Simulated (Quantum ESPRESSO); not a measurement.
A calculation with Quantum ESPRESSO 7.5 of InAg (native input, structure typed inline):

pw.in

```
&CONTROL
  calculation = 'scf'
  prefix = 'pwscf'
  outdir = './tmp'
  pseudo_dir = './pseudo'
  tprnfor = .true.
  tstress = .true.
  disk_io = 'low'
/
&SYSTEM
  ibrav = 0
  nat = 2
  ntyp = 2
  ecutwfc = 56
  ecutrho = 448
  nbnd = 24
  occupations = 'smearing'
  smearing = 'fd'
  degauss = 0.00367493
/
&ELECTRONS
  conv_thr = 4d-10
  electron_maxstep = 120
  mixing_beta = 0.5
/
ATOMIC_SPECIES
In   114.8180 in_pbesol_v1.4.uspp.F.UPF
Ag   107.8682 ag_pbesol_v1.4.uspp.F.UPF
CELL_PARAMETERS angstrom
   3.4647886600    0.0000000000    0.0000000000
   0.0000000000    3.4647886600    0.0000000000
   0.0000000000    0.0000000000    3.4647886600
ATOMIC_POSITIONS crystal
In     0.5000000000    0.5000000000    0.5000000000
Ag     0.0000000000    0.0000000000    0.0000000000
K_POINTS automatic
8 8 8 0 0 0
```

The input pp_density.in:

```
&INPUTPP
  prefix = 'pwscf'
  outdir = './tmp'
  filplot = 'density.dat'
  plot_num = 0
/
&PLOT
  nfile = 1
  filepp(1) = 'density.dat'
  iflag = 3
  output_format = 6
  fileout = 'density.cube'
/
```

pp_potential.in

```
&INPUTPP
  prefix = 'pwscf'
  outdir = './tmp'
  filplot = 'potential.dat'
  plot_num = 11
/
&PLOT
  nfile = 1
  filepp(1) = 'potential.dat'
  iflag = 3
  output_format = 6
  fileout = 'potential.cube'
/
```

Potentials or basis: GBRV 1.5 PBEsol.

Command:

```bash
$ OMP_NUM_THREADS=1 mpirun -n 2 pw.x -nk 2 -in pw.in > pw.out
$ OMP_NUM_THREADS=1 mpirun -n 1 pp.x -in pp_density.in > pp_density.out
$ OMP_NUM_THREADS=1 mpirun -n 1 pp.x -in pp_potential.in > pp_potential.out
```

The cell comes from a database or a generator and needn't be the stable form of this composition.

**Question.** Write the same calculation in another form: ASE script, structure from a POSCAR.

**Answer.** As run:

run.py

```python
import numpy as np
from ase.calculators.espresso import Espresso, EspressoProfile
from ase.io import read

atoms = read('POSCAR')

input_data = {
    'control': {'calculation': 'scf', 'prefix': 'pwscf', 'outdir': './tmp', 'tprnfor': True, 'tstress': True, 'disk_io': 'nowf'},
    'system': {'ecutwfc': 56.0, 'ecutrho': 448.0, 'nbnd': 24, 'occupations': 'smearing', 'smearing': 'fd', 'degauss': 0.00367493},
    'electrons': {'conv_thr': 4e-10, 'electron_maxstep': 120, 'mixing_beta': 0.5},
}
pseudopotentials = {'In': 'in_pbesol_v1.4.uspp.F.UPF', 'Ag': 'ag_pbesol_v1.4.uspp.F.UPF'}
profile = EspressoProfile(command='mpirun -n 2 pw.x -nk 2', pseudo_dir='pseudo')
dft = Espresso(profile=profile, input_data=input_data, pseudopotentials=pseudopotentials, kpts=(8, 8, 8), koffset=(0, 0, 0))
atoms.calc = dft

print(f'energy {atoms.get_potential_energy():.8f} eV')
print('forces (eV/A)')
print(np.round(atoms.get_forces(), 6))
print('stress (eV/A^3, Voigt)')
print(np.round(atoms.get_stress(), 8))
print(f'Fermi level {dft.get_fermi_level():.4f} eV')
```

Contents of POSCAR:

```
InAg
1.0
    3.4647886600      0.0000000000      0.0000000000
    0.0000000000      3.4647886600      0.0000000000
    0.0000000000      0.0000000000      3.4647886600
In Ag
1 1
Direct
    0.5000000000      0.5000000000      0.5000000000
    0.0000000000      0.0000000000      0.0000000000
```

Potentials or basis: GBRV 1.5 PBEsol.

Run with:

```bash
$ OMP_NUM_THREADS=1 python run.py
```

Both were run:

|  | native input, structure typed inline | ASE script, structure from a POSCAR |
| --- | --- | --- |
| Pressure | -3.0 GPa | -3.0 GPa |
| Band gap on the k mesh | none (metal or under the smearing width) | none (metal or under the smearing width) |

Keys that steer only the numerical path or the files written may differ.

Run times: of two timed runs behind this (PBEsol single point; inputs of 2 atoms), the shorter took 15 s of wall time and the longer 18 s, on 2 MPI ranks of Arm Neoverse V1. The hosts were shared with other jobs.
